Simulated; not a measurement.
# BeGaH3 (singlet): PBE, BLYP, r2SCAN, B97M-V, PBE0, B3LYP, wB97M-V, B2PLYP over vertical spin and charge gaps, def2-QZVPP

Aim: run BeGaH3 (singlet) with these functionals over vertical spin and charge gaps, and hold them against the top wave-function level at the same points.

The runs use an electronic-structure code, Gaussian basis; def2-QZVPP, all electrons in the functionals, frozen cores in the correlation of double hybrids and RPA.

The runs, in order: PBE, BLYP, r2SCAN, B97M-V, PBE0, B3LYP, wB97M-V, B2PLYP, at charge 0, singlet; charge 0, triplet; charge 1, doublet (not every functional at every point).

6 further runs of the same task are left out: 1 that didn't finish, 5 set aside as unsound or not needed.

**1. What is computed**

The geometry is a PBE0/def2-TZVP stationary point (not a proven minimum). No spin-orbit coupling is included. The filled d shell of Ga may be among the frozen orbitals whatever the setting's name suggests; the logs give the count.

5 atoms, charge 0, spin multiplicity 1.

Atoms are counted from 1 here; the program's logs count them from 0.

Bond lengths: Ga1–H3 1.583 Å, Ga1–H4 1.583 Å, Be2–H5 1.343 Å. Angles: H3–Ga1–H4 112.9°.

No dispersion term is added; B97M-V, wB97M-V hold VV10 nonlocal correlation. B3LYP takes the VWN-RPA correlation.

The geometry shown and the zero of energy belong to the point charge 0, singlet. The yardstick, RCCSD(T), and other wave-function levels (R restricted, U unrestricted, valence and pair active spaces) come from earlier runs.

**2. PBE, charge 0, singlet**

Contents of in.yaml:

```yaml
crystal:
  periodic: [false, false, false]
  atoms:
    - {symbol: Ga, position_ang: [0.000000, 0.000000, 0.273494]}
    - {symbol: Be, position_ang: [0.000000, 0.000000, -1.998913]}
    - {symbol: H, position_ang: [0.000000, 1.319353, 1.148196]}
    - {symbol: H, position_ang: [0.000000, -1.319353, 1.148196]}
    - {symbol: H, position_ang: [0.000000, 0.000000, -3.342377]}
basis:
  gaussian: {orbitals: "def2-QZVPP.json"}
hamiltonian: {xc: {name: PBE}}
output: {orbitals: {seedname: orbitals}}
```

Command:

```console
dft run in.yaml --threads 1 --pin off --events-out ev --progress --plain --max-ram 2393MiB
```

What it wrote:

```text
Functional definition: PBE
  name "PBE"
  cite "Perdew, Burke & Ernzerhof, Phys. Rev. Lett. 77, 3865 (1996) doi:10.1103/PhysRevLett.77.3865"
  parent pbe
  parameter kappa = 0.804
  parameter beta = 0.06672455060314922
  exchange = pbe_x(kappa = kappa, mu = beta*pi^2/3)
  correlation = pbe_c(beta = beta)
871 factors; their error is unknown
mean field evaluation 1: about -52817.0289 eV, gradient 3.5e1 eV
mean field evaluation 2: about -52816.6577 eV, gradient 5.3e1 eV
mean field evaluation 4: about -52818.9419 eV, gradient 1.3e0 eV
mean field evaluation 8: about -52818.9411 eV, gradient 9.2e-3 eV
mean field -52818.94106475 eV, -1941.0602821653 hartree, gradient 1.3e-5 eV, S^2 0.000000; 0 other end points of the search recorded, 0 dependent functions left out
reference -52818.94111872 eV, -1941.0602841487 hartree; 19, 19 occupied and 196, 196 virtual orbitals, 871 factors
Total energy: -52818.94111872 eV, -1941.0602841487 hartree
```

It took 3.2 s on 1 thread of Arm Neoverse V2, shared host.

**3. PBE, charge 0, triplet**

Changes to in.yaml since step 2:

```diff
@@ -10,2 +10,3 @@
   gaussian: {orbitals: "def2-QZVPP.json"}
+magnetization: {spin_polarized: true, initial_magnetization: 2}
 hamiltonian: {xc: {name: PBE}}
```

Same command.

What it wrote:

```text
Functional definition: PBE
  name "PBE"
  cite "Perdew, Burke & Ernzerhof, Phys. Rev. Lett. 77, 3865 (1996) doi:10.1103/PhysRevLett.77.3865"
  parent pbe
  parameter kappa = 0.804
  parameter beta = 0.06672455060314922
  exchange = pbe_x(kappa = kappa, mu = beta*pi^2/3)
  correlation = pbe_c(beta = beta)
871 factors; their error is unknown
mean field evaluation 1: about -52814.6325 eV, gradient 2.6e1 eV
mean field evaluation 2: about -52812.1948 eV, gradient 4.2e1 eV
mean field evaluation 4: about -52816.6887 eV, gradient 9.3e-1 eV
mean field evaluation 8: about -52816.6983 eV, gradient 5.4e-2 eV
mean field evaluation 16: about -52816.6922 eV, gradient 4.9e-5 eV
mean field evaluation 32: about -52816.6922 eV, gradient 5.6e-5 eV
mean field -52816.69218825 eV, -1940.9776374784 hartree, gradient 5.6e-5 eV, S^2 2.002557; 3 other end points of the search recorded, 0 dependent functions left out
reference -52816.69224590 eV, -1940.9776395970 hartree; 20, 18 occupied and 195, 197 virtual orbitals, 871 factors
Total energy: -52816.69224590 eV, -1940.9776395970 hartree
```

Wall time 15 s (1 thread of Arm Neoverse V2, shared host); peak memory 0.45 GiB.

From the report: ⟨S²⟩ of the determinant 2.003 (pure triplet: 2.00).

From charge 0, singlet: +2.249 eV.

**4. BLYP, charge 0, singlet**

Changes to in.yaml since step 3:

```diff
@@ -10,4 +10,2 @@
   gaussian: {orbitals: "def2-QZVPP.json"}
-magnetization: {spin_polarized: true, initial_magnetization: 2}
-hamiltonian: {xc: {name: PBE}}
-output: {orbitals: {seedname: orbitals}}
+hamiltonian: {xc: {name: BLYP}}
```

Launched as before.

What it wrote:

```text
Functional definition: BLYP
  name "BLYP"
  cite "Becke, Phys. Rev. A 38, 3098 (1988) doi:10.1103/PhysRevA.38.3098"
  cite "Lee, Yang & Parr, Phys. Rev. B 37, 785 (1988) doi:10.1103/PhysRevB.37.785"
  parameter beta = 0.0042
  parameter a = 0.04918
  parameter b = 0.132
  parameter c = 0.2533
  parameter d = 0.349
  exchange = b88_x(beta = beta)
  correlation = lyp_c(a = a, b = b, c = c, d = d)
871 factors; their error is unknown
mean field evaluation 1: about -52827.5002 eV, gradient 3.8e1 eV
mean field evaluation 2: about -52827.0844 eV, gradient 5.6e1 eV
mean field evaluation 4: about -52829.7363 eV, gradient 1.4e0 eV
mean field evaluation 8: about -52829.7355 eV, gradient 8.6e-3 eV
mean field -52829.73554745 eV, -1941.4569720879 hartree, gradient 2.7e-5 eV, S^2 0.000000; 0 other end points of the search recorded, 0 dependent functions left out
reference -52829.73590178 eV, -1941.4569851093 hartree; 19, 19 occupied and 196, 196 virtual orbitals, 871 factors
Total energy: -52829.73590178 eV, -1941.4569851093 hartree
```

It took 3.7 s on 1 thread of Arm Neoverse V2, shared host.

**5. BLYP, charge 0, triplet**

Changes to in.yaml since step 4:

```diff
@@ -10,2 +10,3 @@
   gaussian: {orbitals: "def2-QZVPP.json"}
+magnetization: {spin_polarized: true, initial_magnetization: 2}
 hamiltonian: {xc: {name: BLYP}}
```

The command is unchanged.

What it wrote:

```text
Functional definition: BLYP
  name "BLYP"
  cite "Becke, Phys. Rev. A 38, 3098 (1988) doi:10.1103/PhysRevA.38.3098"
  cite "Lee, Yang & Parr, Phys. Rev. B 37, 785 (1988) doi:10.1103/PhysRevB.37.785"
  parameter beta = 0.0042
  parameter a = 0.04918
  parameter b = 0.132
  parameter c = 0.2533
  parameter d = 0.349
  exchange = b88_x(beta = beta)
  correlation = lyp_c(a = a, b = b, c = c, d = d)
871 factors; their error is unknown
mean field evaluation 1: about -52824.9968 eV, gradient 2.7e1 eV
mean field evaluation 2: about -52822.2376 eV, gradient 4.5e1 eV
mean field evaluation 4: about -52827.3383 eV, gradient 1.1e0 eV
mean field evaluation 8: about -52827.3504 eV, gradient 5.7e-2 eV
mean field evaluation 16: about -52827.3443 eV, gradient 5.7e-5 eV
mean field evaluation 32: about -52825.9318 eV, gradient 1.4e0 eV
mean field -52827.34429618 eV, -1941.3690952245 hartree, gradient 6.2e-5 eV, S^2 2.001940; 6 other end points of the search recorded, 0 dependent functions left out
reference -52827.34464518 eV, -1941.3691080500 hartree; 20, 18 occupied and 195, 197 virtual orbitals, 871 factors
Total energy: -52827.34464518 eV, -1941.3691080500 hartree
```

Run time: 31 s. Hardware: 1 thread of Arm Neoverse V2, shared host; peak memory 0.48 GiB.

From the report: ⟨S²⟩ of the determinant 2.002 (pure triplet: 2.00).

From charge 0, singlet: +2.391 eV.

**6. r2SCAN, charge 0, singlet**

Changes to in.yaml since step 5:

```diff
@@ -10,3 +10,2 @@
   gaussian: {orbitals: "def2-QZVPP.json"}
-magnetization: {spin_polarized: true, initial_magnetization: 2}
-hamiltonian: {xc: {name: BLYP}}
+hamiltonian: {xc: {name: r2SCAN}}
```

Same command.

What it wrote:

```text
Functional definition: r2SCAN
  name "r2SCAN"
  cite "Furness, Kaplan, Ning, Perdew & Sun, J. Phys. Chem. Lett. 11, 8208 (2020) doi:10.1021/acs.jpclett.0c02405"
  cite "Furness, Kaplan, Ning, Perdew & Sun, J. Phys. Chem. Lett. 11, 9248 (2020) doi:10.1021/acs.jpclett.0c03077"
  parent r2scan
  parameter k0 = 0.174
  parameter k1 = 0.065
  parameter a1 = 4.9479
  exchange = r2scan_x(k0 = k0, k1 = k1, a1 = a1)
  correlation = r2scan_c
871 factors; their error is unknown
mean field evaluation 1: about -52826.0733 eV, gradient 2.7e1 eV
mean field evaluation 2: about -52826.2016 eV, gradient 3.7e1 eV
mean field evaluation 4: about -52827.2887 eV, gradient 1.2e0 eV
mean field evaluation 8: about -52827.2848 eV, gradient 1.2e-1 eV
mean field evaluation 16: about -52827.2848 eV, gradient 2.4e-5 eV
mean field -52827.28477750 eV, -1941.3669079535 hartree, gradient 2.4e-5 eV, S^2 0.000000; 0 other end points of the search recorded, 0 dependent functions left out
reference -52827.28479592 eV, -1941.3669086303 hartree; 19, 19 occupied and 196, 196 virtual orbitals, 871 factors
Total energy: -52827.28479592 eV, -1941.3669086303 hartree
```

Run time: 6.5 s. Hardware: 1 thread of Arm Neoverse V2, shared host.

**7. r2SCAN, charge 0, triplet**

Changes to in.yaml since step 6:

```diff
@@ -10,2 +10,3 @@
   gaussian: {orbitals: "def2-QZVPP.json"}
+magnetization: {spin_polarized: true, initial_magnetization: 2}
 hamiltonian: {xc: {name: r2SCAN}}
```

Launched as before.

What it wrote:

```text
Functional definition: r2SCAN
  name "r2SCAN"
  cite "Furness, Kaplan, Ning, Perdew & Sun, J. Phys. Chem. Lett. 11, 8208 (2020) doi:10.1021/acs.jpclett.0c02405"
  cite "Furness, Kaplan, Ning, Perdew & Sun, J. Phys. Chem. Lett. 11, 9248 (2020) doi:10.1021/acs.jpclett.0c03077"
  parent r2scan
  parameter k0 = 0.174
  parameter k1 = 0.065
  parameter a1 = 4.9479
  exchange = r2scan_x(k0 = k0, k1 = k1, a1 = a1)
  correlation = r2scan_c
871 factors; their error is unknown
mean field evaluation 1: about -52823.6313 eV, gradient 2.0e1 eV
mean field evaluation 2: about -52822.5821 eV, gradient 3.0e1 eV
mean field evaluation 4: about -52825.1164 eV, gradient 5.5e-1 eV
mean field evaluation 8: about -52825.1189 eV, gradient 8.3e-2 eV
mean field evaluation 16: about -52825.1127 eV, gradient 8.3e-5 eV
mean field -52825.11270116 eV, -1941.2870856203 hartree, gradient 8.3e-5 eV, S^2 2.004583; 0 other end points of the search recorded, 0 dependent functions left out
reference -52825.11272758 eV, -1941.2870865913 hartree; 20, 18 occupied and 195, 197 virtual orbitals, 871 factors
Total energy: -52825.11272758 eV, -1941.2870865913 hartree
```

Run time: 14 s. Hardware: 1 thread of Arm Neoverse V2, shared host; peak memory 0.28 GiB.

From the report: ⟨S²⟩ of the determinant 2.005 (pure triplet: 2.00).

From charge 0, singlet: +2.172 eV.

**8. B97M-V, charge 0, singlet**

Changes to in.yaml since step 7:

```diff
@@ -10,3 +10,2 @@
   gaussian: {orbitals: "def2-QZVPP.json"}
-magnetization: {spin_polarized: true, initial_magnetization: 2}
-hamiltonian: {xc: {name: r2SCAN}}
+hamiltonian: {xc: {name: B97M-V}}
```

The command is unchanged.

What it wrote:

```text
Functional definition: B97M-V
  name "B97M-V"
  cite "Mardirossian & Head-Gordon, J. Chem. Phys. 142, 074111 (2015) doi:10.1063/1.4907719"
  cite "Becke, J. Chem. Phys. 107, 8554 (1997) doi:10.1063/1.475007"
  cite "Vydrov & Van Voorhis, J. Chem. Phys. 133, 244103 (2010) doi:10.1063/1.3521275"
  # Of w^i u^j: cxij and so on, Table III.
  parameter cx00 = 1.000
  parameter cx01 = 1.308
  parameter cx02 = 1.901
  parameter cx10 = 0.416
  parameter cx11 = 3.070
  parameter css00 = 1.000
  parameter css02 = -1.855
  parameter css10 = -5.668
  parameter css32 = -20.497
  parameter css42 = -20.364
  parameter cos00 = 1.000
  parameter cos01 = 1.573
  parameter cos03 = -6.298
  parameter cos10 = 2.535
  parameter cos32 = -6.427
  parameter b = 6.0
  parameter c = 0.01
  gx(w, u) = cx00 + cx01*u + cx02*u^2 + (cx10 + cx11*u)*w
  gss(w, u) = css00 + css02*u^2 + css10*w + (css32*w^3 + css42*w^4)*u^2
  gos(w, u) = cos00 + cos01*u + cos03*u^3 + cos10*w + cos32*w^3*u^2
  exchange = spin_sum(e_x_unif_s*gx(b97_w, b97_u_x))
  correlation = spin_sum(e_c_pw_mod_same_spin*gss(b97_w, b97_u_same))
      + integral(e_c_pw_mod_opposite_spin*gos(b97_w_opposite, b97_u_opposite)) + vv10(b, c)
871 factors; their error is unknown
mean field evaluation 1: about -52817.4642 eV, gradient 2.6e1 eV
mean field evaluation 2: about -52817.9062 eV, gradient 2.9e1 eV
mean field evaluation 4: about -52818.7821 eV, gradient 1.3e0 eV
mean field evaluation 8: about -52818.7828 eV, gradient 1.3e-2 eV
mean field -52818.78278892 eV, -1941.0544656361 hartree, gradient 5.3e-5 eV, S^2 0.000000; 0 other end points of the search recorded, 0 dependent functions left out
reference -52818.78286801 eV, -1941.0544685426 hartree; 19, 19 occupied and 196, 196 virtual orbitals, 871 factors
Total energy: -52818.78286801 eV, -1941.0544685426 hartree
```

Run time: 12 s. Hardware: 1 thread of Arm Neoverse V2, shared host; peak memory 0.25 GiB.

**9. B97M-V, charge 0, triplet**

Changes to in.yaml since step 8:

```diff
@@ -10,2 +10,3 @@
   gaussian: {orbitals: "def2-QZVPP.json"}
+magnetization: {spin_polarized: true, initial_magnetization: 2}
 hamiltonian: {xc: {name: B97M-V}}
```

Launched as before.

What it wrote:

```text
Functional definition: B97M-V
  name "B97M-V"
  cite "Mardirossian & Head-Gordon, J. Chem. Phys. 142, 074111 (2015) doi:10.1063/1.4907719"
  cite "Becke, J. Chem. Phys. 107, 8554 (1997) doi:10.1063/1.475007"
  cite "Vydrov & Van Voorhis, J. Chem. Phys. 133, 244103 (2010) doi:10.1063/1.3521275"
  # Of w^i u^j: cxij and so on, Table III.
  parameter cx00 = 1.000
  parameter cx01 = 1.308
  parameter cx02 = 1.901
  parameter cx10 = 0.416
  parameter cx11 = 3.070
  parameter css00 = 1.000
  parameter css02 = -1.855
  parameter css10 = -5.668
  parameter css32 = -20.497
  parameter css42 = -20.364
  parameter cos00 = 1.000
  parameter cos01 = 1.573
  parameter cos03 = -6.298
  parameter cos10 = 2.535
  parameter cos32 = -6.427
  parameter b = 6.0
  parameter c = 0.01
  gx(w, u) = cx00 + cx01*u + cx02*u^2 + (cx10 + cx11*u)*w
  gss(w, u) = css00 + css02*u^2 + css10*w + (css32*w^3 + css42*w^4)*u^2
  gos(w, u) = cos00 + cos01*u + cos03*u^3 + cos10*w + cos32*w^3*u^2
  exchange = spin_sum(e_x_unif_s*gx(b97_w, b97_u_x))
  correlation = spin_sum(e_c_pw_mod_same_spin*gss(b97_w, b97_u_same))
      + integral(e_c_pw_mod_opposite_spin*gos(b97_w_opposite, b97_u_opposite)) + vv10(b, c)
871 factors; their error is unknown
mean field evaluation 1: about -52814.7373 eV, gradient 1.9e1 eV
mean field evaluation 2: about -52813.5059 eV, gradient 2.7e1 eV
mean field evaluation 4: about -52816.2294 eV, gradient 1.1e0 eV
mean field evaluation 8: about -52816.2377 eV, gradient 1.2e-1 eV
mean field evaluation 16: about -52816.2378 eV, gradient 1.5e-5 eV
mean field evaluation 32: about -52816.2378 eV, gradient 2.4e-5 eV
mean field -52816.23776097 eV, -1940.9609375837 hartree, gradient 2.4e-5 eV, S^2 2.003105; 3 other end points of the search recorded, 0 dependent functions left out
reference -52816.23784274 eV, -1940.9609405889 hartree; 20, 18 occupied and 195, 197 virtual orbitals, 871 factors
Total energy: -52816.23784274 eV, -1940.9609405889 hartree
```

It took 72 s on 1 thread of Arm Neoverse V2, shared host; peak memory 0.58 GiB.

From the report: ⟨S²⟩ of the determinant 2.003 (pure triplet: 2.00).

From charge 0, singlet: +2.545 eV.

**10. PBE0, charge 0, singlet**

Changes to in.yaml since step 9:

```diff
@@ -10,3 +10,3 @@
   gaussian: {orbitals: "def2-QZVPP.json"}
-magnetization: {spin_polarized: true, initial_magnetization: 2}
-hamiltonian: {xc: {name: B97M-V}}
+hamiltonian: {xc: {name: PBE0}}
+output: {orbitals: {seedname: orbitals}}
```

Launched as before.

What it wrote:

```text
Functional definition: PBE0
  name "PBE0"
  cite "Adamo & Barone, J. Chem. Phys. 110, 6158 (1999) doi:10.1063/1.478522"
  cite "Perdew, Burke & Ernzerhof, Phys. Rev. Lett. 77, 3865 (1996) doi:10.1103/PhysRevLett.77.3865"
  parent pbe
  parameter a = 0.25
  parameter kappa = 0.804
  parameter beta = 0.06672455060314922
  exchange = (1 - a)*pbe_x(kappa = kappa, mu = beta*pi^2/3) + a*exact_x
  correlation = pbe_c(beta = beta)
938 factors; their error is unknown
mean field evaluation 1: about -52819.2856 eV, gradient 2.2e1 eV
mean field evaluation 2: about -52819.6015 eV, gradient 2.6e1 eV
mean field evaluation 4: about -52820.0927 eV, gradient 7.4e-1 eV
mean field evaluation 8: about -52820.2438 eV, gradient 6.3e-3 eV
mean field -52820.24380423 eV, -1941.1081569583 hartree, gradient 7.7e-6 eV, S^2 0.000000; 0 other end points of the search recorded, 0 dependent functions left out
reference -52820.24384523 eV, -1941.1081584649 hartree; 19, 19 occupied and 196, 196 virtual orbitals, 938 factors
Total energy: -52820.24384523 eV, -1941.1081584649 hartree
```

It took 5 s on 1 thread of Arm Neoverse V2, shared host; peak memory 0.38 GiB.

**11. PBE0, charge 0, triplet**

Changes to in.yaml since step 10:

```diff
@@ -10,2 +10,3 @@
   gaussian: {orbitals: "def2-QZVPP.json"}
+magnetization: {spin_polarized: true, initial_magnetization: 2}
 hamiltonian: {xc: {name: PBE0}}
```

Launched as before.

What it wrote:

```text
Functional definition: PBE0
  name "PBE0"
  cite "Adamo & Barone, J. Chem. Phys. 110, 6158 (1999) doi:10.1063/1.478522"
  cite "Perdew, Burke & Ernzerhof, Phys. Rev. Lett. 77, 3865 (1996) doi:10.1103/PhysRevLett.77.3865"
  parent pbe
  parameter a = 0.25
  parameter kappa = 0.804
  parameter beta = 0.06672455060314922
  exchange = (1 - a)*pbe_x(kappa = kappa, mu = beta*pi^2/3) + a*exact_x
  correlation = pbe_c(beta = beta)
938 factors; their error is unknown
mean field evaluation 1: about -52816.7117 eV, gradient 1.7e1 eV
mean field evaluation 2: about -52816.7204 eV, gradient 2.0e1 eV
mean field evaluation 4: about -52817.7111 eV, gradient 1.1e0 eV
mean field evaluation 8: about -52817.8683 eV, gradient 3.2e-1 eV
mean field evaluation 16: about -52817.8685 eV, gradient 3.9e-5 eV
mean field -52817.86845461 eV, -1941.0208644698 hartree, gradient 3.9e-5 eV, S^2 2.002514; 1 other end points of the search recorded, 0 dependent functions left out
reference -52817.86849844 eV, -1941.0208660806 hartree; 20, 18 occupied and 195, 197 virtual orbitals, 938 factors
Total energy: -52817.86849844 eV, -1941.0208660806 hartree
```

Run time: 11 s. Hardware: 1 thread of Arm Neoverse V2, shared host; peak memory 0.46 GiB.

From the report: ⟨S²⟩ of the determinant 2.003 (pure triplet: 2.00).

From charge 0, singlet: +2.375 eV.

**12. B3LYP, charge 0, singlet**

Changes to in.yaml since step 11:

```diff
@@ -10,4 +10,2 @@
   gaussian: {orbitals: "def2-QZVPP.json"}
-magnetization: {spin_polarized: true, initial_magnetization: 2}
-hamiltonian: {xc: {name: PBE0}}
-output: {orbitals: {seedname: orbitals}}
+hamiltonian: {xc: {name: B3LYP}}
```

Launched as before.

What it wrote:

```text
Functional definition: B3LYP
  name "B3LYP"
  cite "Stephens, Devlin, Chabalowski & Frisch, J. Phys. Chem. 98, 11623 (1994) doi:10.1021/j100096a001"
  cite "Becke, Phys. Rev. A 38, 3098 (1988) doi:10.1103/PhysRevA.38.3098"
  cite "Lee, Yang & Parr, Phys. Rev. B 37, 785 (1988) doi:10.1103/PhysRevB.37.785"
  cite "Vosko, Wilk & Nusair, Can. J. Phys. 58, 1200 (1980) doi:10.1139/p80-159"
  parameter a0 = 0.2
  parameter ax = 0.72
  parameter ac = 0.81
  exchange = (1 - a0 - ax)*slater_x + ax*b88_x + a0*exact_x
  correlation = (1 - ac)*vwn_rpa_c + ac*lyp_c
933 factors; their error is unknown
mean field evaluation 1: about -52828.6650 eV, gradient 2.6e1 eV
mean field evaluation 2: about -52829.0250 eV, gradient 3.2e1 eV
mean field evaluation 4: about -52829.7813 eV, gradient 8.4e-1 eV
mean field evaluation 8: about -52829.9020 eV, gradient 6.2e-3 eV
mean field -52829.90203967 eV, -1941.4630905640 hartree, gradient 1.1e-5 eV, S^2 0.000000; 0 other end points of the search recorded, 0 dependent functions left out
reference -52829.90230889 eV, -1941.4631004576 hartree; 19, 19 occupied and 196, 196 virtual orbitals, 933 factors
Total energy: -52829.90230889 eV, -1941.4631004576 hartree
```

It took 5.5 s on 1 thread of Arm Neoverse V2, shared host; peak memory 0.38 GiB.

**13. B3LYP, charge 0, triplet**

Changes to in.yaml since step 12:

```diff
@@ -10,2 +10,3 @@
   gaussian: {orbitals: "def2-QZVPP.json"}
+magnetization: {spin_polarized: true, initial_magnetization: 2}
 hamiltonian: {xc: {name: B3LYP}}
```

Launched as before.

What it wrote:

```text
Functional definition: B3LYP
  name "B3LYP"
  cite "Stephens, Devlin, Chabalowski & Frisch, J. Phys. Chem. 98, 11623 (1994) doi:10.1021/j100096a001"
  cite "Becke, Phys. Rev. A 38, 3098 (1988) doi:10.1103/PhysRevA.38.3098"
  cite "Lee, Yang & Parr, Phys. Rev. B 37, 785 (1988) doi:10.1103/PhysRevB.37.785"
  cite "Vosko, Wilk & Nusair, Can. J. Phys. 58, 1200 (1980) doi:10.1139/p80-159"
  parameter a0 = 0.2
  parameter ax = 0.72
  parameter ac = 0.81
  exchange = (1 - a0 - ax)*slater_x + ax*b88_x + a0*exact_x
  correlation = (1 - ac)*vwn_rpa_c + ac*lyp_c
933 factors; their error is unknown
mean field evaluation 1: about -52826.0538 eV, gradient 1.9e1 eV
mean field evaluation 2: about -52825.7938 eV, gradient 2.5e1 eV
mean field evaluation 4: about -52827.2717 eV, gradient 9.4e-1 eV
mean field evaluation 8: about -52827.3950 eV, gradient 2.7e-1 eV
mean field evaluation 16: about -52827.3951 eV, gradient 3.4e-5 eV
mean field -52827.39507903 eV, -1941.3709614599 hartree, gradient 3.4e-5 eV, S^2 2.002301; 1 other end points of the search recorded, 0 dependent functions left out
reference -52827.39534449 eV, -1941.3709712153 hartree; 20, 18 occupied and 195, 197 virtual orbitals, 933 factors
Total energy: -52827.39534449 eV, -1941.3709712153 hartree
```

Run time: 13 s. Hardware: 1 thread of Arm Neoverse V2, shared host; peak memory 0.45 GiB.

From the report: ⟨S²⟩ of the determinant 2.002 (pure triplet: 2.00).

From charge 0, singlet: +2.507 eV.

[end of part 1 of 2]
